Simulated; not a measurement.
Crystal: HfO2.

```
Hf O
1.0
     5.08032    0.00000    0.00000
     0.00000    5.16487    0.00000
     0.00000    0.00000    4.89088
Hf O
4 8
Direct
  0.22259 0.78180 0.27207
  0.72259 0.71820 0.72793
  0.77741 0.21820 0.27207
  0.27741 0.28180 0.72793
  0.18682 0.16365 0.10453
  0.68682 0.33635 0.89547
  0.81318 0.83635 0.10453
  0.31318 0.66365 0.89547
  0.00000 0.50000 0.48905
  0.50000 0.00000 0.51095
  0.00000 0.00000 0.57562
  0.50000 0.50000 0.42438
```

The cell comes from a database or a generator and needn't be the stable form of this composition.

Base run:

```yaml
Program: an electronic-structure code
Functional: LDA
Potentials_or_basis: built-in PAW
Cutoff: 420 eV
Density_cutoff: 1680 eV
k_mesh: 4 × 4 × 5
Occupations: fermi-dirac, width 0.05 eV
Spin: no spin polarisation
```

Its results: band gap on the k mesh 3.76 eV, direct; pressure -5.3 GPa; largest force 0.090 eV/Å.

Q: The run is repeated on the same cell with these changes: k mesh from 4 × 4 × 5 to 5 × 5 × 6. What comes out?

A: Band gap on the k mesh 3.67 eV, direct; pressure -5.3 GPa; largest force 0.090 eV/Å.

Caveats: spin-orbit coupling is left out, which moves the levels of the heavy elements; the PAW data sets come from PBE, with cores solved anew for the run's functional, which leaves a small shift of forces and pressure; the k mesh misses the band edges, so the gap on the mesh is wider than the one along the path (some runs).

Not every run made on this cell is shown here.

Time and hardware: of two timed runs behind this (LDA band structure; inputs of 12 atoms), the shorter needed 58 s of wall time and the longer 68 s, on 4 threads of Arm Neoverse V1. Launch command: `dft run input.yaml --threads 4 --pin off --max-ram 11264MiB --backend cpu --events-out ev --progress --plain --runs-dir out`. The hosts were shared with other jobs. The program was a development build.
